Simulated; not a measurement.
# Ga2Os: where the electrons are, part 2 of 3

Aim: see in Ga2Os how the density differs from that of free atoms, which states sit where, how compression changes the bonding charge, where an added electron goes, how the functional moves the density and how the density follows a moved atom. The geometry is as listed and is not relaxed.

DFT r2SCAN, scalar-relativistic, plane waves, PAW. Earlier steps stand in the parts before.

## Step 5: The cell at 85 % of its volume

Fractional coordinates and the k mesh are kept.

input.yaml reads:

```yaml
crystal:
  lattice:
    - [4.4900514443, 0.0, 0.0]
    - [2.2450257221, 3.9036924054, 0.0]
    - [2.2450257221, 0.0, 4.1428776353]
  atoms:
    - { symbol: Ga, position: [0.92, 0.16, 0.5] }
    - { symbol: Ga, position: [0.58, 0.84, 0.5] }
    - { symbol: Ga, position: [0.83, 0.34, 0.0] }
    - { symbol: Ga, position: [0.17, 0.66, 0.0] }
    - { symbol: Os, position: [0.25, 0.5, 0.5] }
    - { symbol: Os, position: [0.5, 0.0, 0.0] }
basis:
  ecutwfc: 500
  fft_grid_basis: typed
kpoints:
  mp_grid: { grid: [10, 10, 10] }
hamiltonian:
  xc: r2scan
scf:
  occupations: { method: gaussian, width: 0.05 }
output:
  forces: true
  stress: true
  eigenvalues: true
  bader: true
  write_density: true
  volumetric_format: npy
  elf: true
```

Started as:

```bash
$ dft run input.yaml --threads 2 --pin off --max-ram 4096MiB --backend cpu --events-out ev --progress --plain --runs-dir out
```

Output:

```text
Warning: RAYON_NUM_THREADS=2 ignored (pool sized by the plan → 2); use --threads N
Engine: dft, aarch64-unknown-linux-gnu
Pseudopotentials: kind: paw
Pseudopotential: Ga, paw, valence charge 13, recommended cutoff 500 eV (meta_gga), Ga.paw
Pseudopotential: Os, paw, valence charge 16, recommended cutoff 500 eV (meta_gga), Os.paw
Functional definition: r2SCAN
  parameter k0 = 0.174
  parameter k1 = 0.065
  parameter a1 = 4.9479
  exchange = r2scan_x(k0 = k0, k1 = k1, a1 = a1)
  correlation = r2scan_c
Crystal: 6 atoms, lattice volume = 72.615 Å³
Basis set: ecut = 500 eV, 1869 PW (Γ), exchange–correlation on 144×144×144 points (64 copies of the dense FFT grid, shifted against one another)
Bands: 51, of which v1, the nominal top of the filled ones, is band 42 counted from 1 (41 counted from 0)
Symmetry: 8 space group operations
Space group: Fddd (ITA 70), of the structure as read, at distance tolerance 4.2e-5 Å
k-points: 171 of 1000
Non-local potential: Ga, projectors of the file, l = 0: 2, l = 1: 2, l = 2: 3, l = 3: 1
Non-local potential: Os, projectors of the file, l = 0: 3, l = 1: 2, l = 2: 2, l = 3: 1
PAW form: soft (Blöchl's): semilocal exchange-correlation on the pseudo side does not see the compensation charge
PAW frozen core: Ga, regenerated for the run's functional (the file was generated under x = pbe(κ = 0.804, μ = 0.2195149727645171), c = pbe(β = 0.06672455060314922))
PAW frozen core: Os, regenerated for the run's functional (the file was generated under x = pbe(κ = 0.804, μ = 0.2195149727645171), c = pbe(β = 0.06672455060314922))
PAW one-centre angular grid: Ga, 590 points (default); XC on 160 Gauss nodes
PAW one-centre angular grid: Os, 590 points (default); XC on 160 Gauss nodes
Initial density: superposition of atomic densities (neutral atoms: chi_scale 0, normalization atom), corrected by the library's trained network
Initial wavefunctions: pseudopotential atomic-orbital guess
Functional: x = r2scan, c = r2scan; τ floored in thin density (d = 2e-4 eV/Å³)
SCF iter   1: F=—  HF=-37955.892214 eV  |F-HF|=—  |Δ(HF+E_count)|=         —  Δρ=1.38e-2  dr2=7.68e-2  dr2_τ=1.24e-1  ethr=1.77e-3  ⟨swp⟩=6.2  Hψ=31737  notcnv=0  defer=61
preconditioner: auto → Resta (q_TF=auto, 2.795 Å⁻¹)  ε∞=5.8  [insulator: Δε(μ)=0.885 eV  Ē_g=16.331 eV  σ=0.050 eV  W_gap=1.00  n_scr=24 (ndim 8)  ℏωp=35.9 eV  f_vac=0.000  D(μ)=0.00/eV (n_scr^D=0)  ε∞_Penn≈5.8]
SCF iter   2: F=—  HF=-37956.016018 eV  |F-HF|=—  |Δ(HF+E_count)|=   1.24e-1  Δρ=4.83e-3  dr2=9.52e-3  dr2_τ=1.40e-3  ethr=9.15e-5  ⟨swp⟩=2.0  Hψ=16971  notcnv=0  defer=479
SCF iter   3: F=—  HF=-37956.018065 eV  |F-HF|=—  |Δ(HF+E_count)|=   2.05e-3  Δρ=2.97e-3  dr2=2.39e-3  dr2_τ=2.73e-4  ethr=1.13e-5  ⟨swp⟩=2.0  Hψ=14037  notcnv=0  defer=479
SCF iter   4: F=—  HF=-37956.018829 eV  |F-HF|=—  |Δ(HF+E_count)|=   7.64e-4  Δρ=8.38e-4  dr2=2.57e-4  dr2_τ=1.05e-4  ethr=2.84e-6  ⟨swp⟩=2.0  Hψ=13616  notcnv=0  defer=479
SCF iter   5: F=—  HF=-37956.018959 eV  |F-HF|=—  |Δ(HF+E_count)|=   1.30e-4  Δρ=1.94e-4  dr2=1.41e-5  dr2_τ=3.85e-7  ethr=3.06e-7  ⟨swp⟩=2.8  Hψ=15437  notcnv=0  defer=479
SCF iter   6: F=—  HF=-37956.018983 eV  |F-HF|=—  |Δ(HF+E_count)|=   2.42e-5  Δρ=3.99e-5  dr2=9.31e-7  dr2_τ=6.51e-8  ethr=1.68e-8  ⟨swp⟩=2.0  Hψ=14141  notcnv=0  defer=479
SCF iter   7: F=-37956.018985 eV  HF=-37956.018984 eV  |F-HF|=4.99e-8  |Δ(HF+E_count)|=   1.30e-6  Δρ=8.87e-6  dr2=3.07e-8  dr2_τ=8.17e-9  ethr=1.19e-10  ⟨swp⟩=10.1  Hψ=44883  notcnv=0
SCF 1 converged in 7 iterations: F = -37956.018985 eV  dr2 = 3.07e-8
SCF converged after 7 iterations
Free energy (F): -37956.018985 eV
Harris-Foulkes:  -37956.018984 eV  (|F-HF|=4.99e-8)
Internal energy: -37956.018985 eV  (E = F + TS)
E sigma→0 (E₀):  -37956.018985 eV
Fermi energy:    21.442269 eV
--- Per-component energies (eV) ---
  E_band       = 90.052603
  E_kinetic    = 1625.946762
  E_local      = -7201.228104  (includes V_loc(G=0)·N_el)
  E_nonlocal   = 1706.197416
  E_hartree    = 3463.982102
  E_xc         = -772.593150
  E_vxc        = -892.118187  (∫ρ·V_xc dr)
  E_paw        = -26091.731702  (= ΣΔE_a)
  E_vpaw       = -2127.885220  (= ΣTr[D̂ρ^β])
  E_aug_tail   = -0.000459  (compensation charges beyond the density's cutoff)
  E_vtau       = 51.177567  (kinetic-family band-sum trace: ∫τ·v_τ [+ j·A + Jᵃ·Aᵃ] dr)
  E_ewald      = -10683.209545
  E_core_change = -3.382305  (= ΣΔE_core)
  E_smearing   = -0.000000  (= −TS)
  E_closure    = 0.000000  (closes the sum)
  Σ components = -37956.018985   (vs F -37956.018985, Δ=0.00e0)
--- Forces (eV/Å), atoms counted from 1 ---
  atom   1  Ga    -0.00000000     0.56626226     0.00000000
  atom   2  Ga     0.00000000    -0.56626226    -0.00000000
  atom   3  Ga     0.00000000    -0.56626226    -0.00000000
  atom   4  Ga    -0.00000000     0.56626226     0.00000000
  atom   5  Os     0.00000000     0.00000000     0.00000000
  atom   6  Os    -0.00000000    -0.00000000    -0.00000000
  max |Σ_I F_I| component: 5.20e-18 eV/Å
--- Stress (GPa, compression-positive) ---
       45.916355       0.000000      -0.000000
        0.000000      41.112421       0.000000
       -0.000000       0.000000      51.593230
  P = ⅓ Tr σ = 46.2073 GPa (462.073 kbar)
--- Band table (eV; the first three rows and the last of 171) ---
  k-point 0: bands = ["-66.6789", "-66.6639", "-25.8133", "-25.6793", "-25.6558", "-25.6050", "-25.5847", "-25.5435", "4.9216", "4.9283", "5.0816", "5.1348", "5.2126", "5.2653", "5.2931", "5.3403", "5.3420", "5.3563", "5.3832", "5.3917", "5.3963", "5.4526", "5.4583", "5.4689", "5.5017", "5.6070", "5.6557", "5.8342", "6.4925", "12.7198", "15.1071", "15.2037", "15.6716", "15.8670", "16.5724", "16.7095", "16.9866", "17.2304", "18.7297", "19.0269", "20.2778", "20.9331", "23.9725", "24.9864", "25.0352", "25.3161", "25.6047", "25.8610", "25.8871", "26.0021", "26.1304"]
  k-point 1: bands = ["-66.6786", "-66.6643", "-25.8099", "-25.6783", "-25.6602", "-25.6085", "-25.5829", "-25.5428", "4.9083", "4.9405", "5.0813", "5.1662", "5.2210", "5.2358", "5.2932", "5.3170", "5.3424", "5.3628", "5.3637", "5.3937", "5.4033", "5.4476", "5.4556", "5.5030", "5.5168", "5.6023", "5.6591", "5.8301", "6.6008", "12.5808", "14.4131", "15.3666", "15.9412", "16.0814", "16.4766", "16.9103", "16.9573", "17.2517", "18.2167", "19.6009", "20.1885", "20.6908", "24.1733", "24.2888", "24.9706", "25.5934", "25.6408", "26.0081", "26.1921", "26.3721", "26.5511"]
  k-point 2: bands = ["-66.6775", "-66.6654", "-25.8000", "-25.6754", "-25.6727", "-25.6178", "-25.5778", "-25.5420", "4.8884", "4.9751", "5.0838", "5.1651", "5.2291", "5.2383", "5.2929", "5.2934", "5.3267", "5.3312", "5.3840", "5.3855", "5.4296", "5.4381", "5.4491", "5.5396", "5.5580", "5.6003", "5.6609", "5.8181", "6.9281", "12.0091", "14.2250", "14.8493", "15.9919", "16.1629", "16.4201", "17.2739", "17.3646", "17.5664", "17.6793", "19.9995", "20.0963", "20.2319", "23.4664", "24.4350", "25.1014", "25.5432", "25.9188", "26.3439", "26.5037", "26.8481", "27.3977"]
  k-point 170: bands = ["-66.6726", "-66.6703", "-25.7602", "-25.7380", "-25.6432", "-25.6272", "-25.5666", "-25.5590", "4.8992", "4.9189", "5.0497", "5.0734", "5.1360", "5.1552", "5.1697", "5.2312", "5.2412", "5.2694", "5.4145", "5.4267", "5.4784", "5.5108", "5.5623", "5.5960", "5.6680", "5.6852", "5.7474", "5.7543", "10.4559", "10.7831", "11.4608", "12.2812", "16.5607", "16.6308", "16.8006", "17.3661", "17.4946", "17.4986", "18.5628", "18.6331", "20.4317", "20.5641", "23.0127", "23.8001", "24.0015", "24.6282", "25.7586", "25.9892", "27.4304", "28.1133", "30.0440"]
--- Bader charges: 6 sites ---
  site symbol  charge [e]  shift [e]
     0     Ga      0.4902     0.0000
     1     Ga      0.4902     0.0000
     2     Ga      0.4901     0.0000
     3     Ga      0.4902     0.0000
     4     Os     -0.9804     0.0000
     5     Os     -0.9804     0.0000
  estimated error of the sums over rays = 6.2e-4 e
```

Run time: 79 s. Hardware: 2 threads of Arm Neoverse V2, shared host; peak memory 0.95 GiB.

Deformation density at this volume.

Deformation density in a lattice plane of the grid's cell (edges 4.49 and 4.50 Å, at 0.000 of the third edge), which holds Ga and Os.

Ten even steps from ' ' (-192.50 × 10⁻³ e/Å³) to '@' (464.27 × 10⁻³ e/Å³):
```
::::::------------::::::....::--::------------::
::::::::::----------::----------::::----------::
::......::::----------::--======--::----------::
............::--------------====--------------::
....::--::....::------------------------------::
....--####==....::----------------------------::
....::**@@%%--....::--------------------------::
::....::==++--....::::::----------------------::
::::................::::::::::::::::::::::::::::
::::::::..........::::::::::::::..........::::::
::::::::::::::::::::::::::::::................::
::::----------------------::::::....--++==::....
..::--------------------------::....--%%@@**::..
..::----------------------------::....==####--..
..::------------------------------::....::--::..
..::--------------====--------------::..........
::::----------::--======--::----------::::......
::::----------::::----------::----------::::::::
::::------------::--::....::::::------------::::
::::------------::--::..  ..::--::------------::
```
Columns run along the first of these edges and rows up along the second, over one cell in 24 and 20 even steps from the bottom left corner. Atoms in the plane (fractional): Ga at (0.83, 0.34), Ga at (0.17, 0.66), Os at (0.50, 0.00).

Ga–Os (2.44 Å): Δρ is +0.07 e/Å³ at the midpoint.
Ga–Ga (2.46 Å): Δρ is +0.03 e/Å³ at the midpoint.
Ga–Ga (2.57 Å): Δρ is −0.008 e/Å³ at the midpoint.
In all about 0.22 e an atom is rearranged against the free atoms.
Bader charges: Ga +0.49 and Os −0.98 e.

## Step 6: Adding 0.25 electron a cell

A uniform background keeps the cell neutral, and the atoms stay fixed.

input.yaml reads:

```yaml
crystal:
  lattice:
    - [4.74, 0.0, 0.0]
    - [2.37, 4.121, 0.0]
    - [2.37, 0.0, 4.3735]
  atoms:
    - { symbol: Ga, position: [0.92, 0.16, 0.5] }
    - { symbol: Ga, position: [0.58, 0.84, 0.5] }
    - { symbol: Ga, position: [0.83, 0.34, 0.0] }
    - { symbol: Ga, position: [0.17, 0.66, 0.0] }
    - { symbol: Os, position: [0.25, 0.5, 0.5] }
    - { symbol: Os, position: [0.5, 0.0, 0.0] }
total_charge: -0.25
basis:
  ecutwfc: 500
  fft_grid_basis: typed
kpoints:
  mp_grid: { grid: [10, 10, 10] }
hamiltonian:
  xc: r2scan
scf:
  occupations: { method: gaussian, width: 0.05 }
output:
  forces: true
  stress: true
  eigenvalues: true
  bader: true
  write_density: true
  volumetric_format: npy
```

Started as:

```bash
$ dft run input.yaml --threads 2 --pin off --max-ram 4096MiB --backend cpu --events-out ev --progress --plain --runs-dir out
```

Output (excerpt; [...] marks lines left out):

```text
Warning: RAYON_NUM_THREADS=2 ignored (pool sized by the plan → 2); use --threads N
[...]
[... 4 set-up lines as earlier in the session ...]
[...]
Crystal: 6 atoms, lattice volume = 85.430 Å³
[...]
        0.000000      -1.764100       0.000000
        0.000000       0.000000      -2.693671
  P = ⅓ Tr σ = -2.5747 GPa (-25.747 kbar)
--- Band table (eV; the first three rows and the last of 171) ---
[...]
--- Bader charges: 6 sites ---
  site symbol  charge [e]  shift [e]
     0     Ga      0.4104     0.0007
     1     Ga      0.4104     0.0007
     2     Ga      0.4104     0.0007
     3     Ga      0.4104     0.0007
     4     Os     -0.9458     0.0015
     5     Os     -0.9458     0.0015
  estimated error of the sums over rays = 5.3e-4 e
```

Run time: 69 s. Hardware: 2 threads of Arm Neoverse V2, shared host; peak memory 1 GiB.

Change of density for each electron added.

Density after less before, for each carrier, in a lattice plane of the grid's cell (edges 4.74 and 4.75 Å, at 0.000 of the third edge), which holds Ga and Os.

Ten even steps from '0' (-51.21 × 10⁻³ per Å³) to '9' (26.55 × 10⁻³ per Å³):
```
999988777766776677778899
999988877642121135677889
888888877653100024677888
887788887766543345667788
876667787777666666677788
776556777777777777777778
777656777777777888877777
777766777777778888888777
788777777887778888888877
778888888887778888888887
777888888887778877777788
777788888887777777766777
777777888877777777765677
787777777777777777765567
888777666666677778776667
888776654334566778888778
888877642000135677888888
998877653112124677888999
999887777667766777788999
999887778999999987778899
```
Columns run along the first of these edges and rows up along the second, over one cell in 24 and 20 even steps from the bottom left corner. Atoms in the plane (fractional): Ga at (0.83, 0.34), Ga at (0.17, 0.66), Os at (0.50, 0.00).

**On which atoms does the carrier sit?**

In space (atomic cells sized by Bader volumes, not orbital character) the change of density that the added electron brings, screening included, divides as Ga about 50 % and Os about 50 %; this need not match the band edge's orbital character.
Outside the cores it is densest at the edge of the Os core regions.
There is almost no counter-flow of charge.

(Part 2 of 3 ends here.)
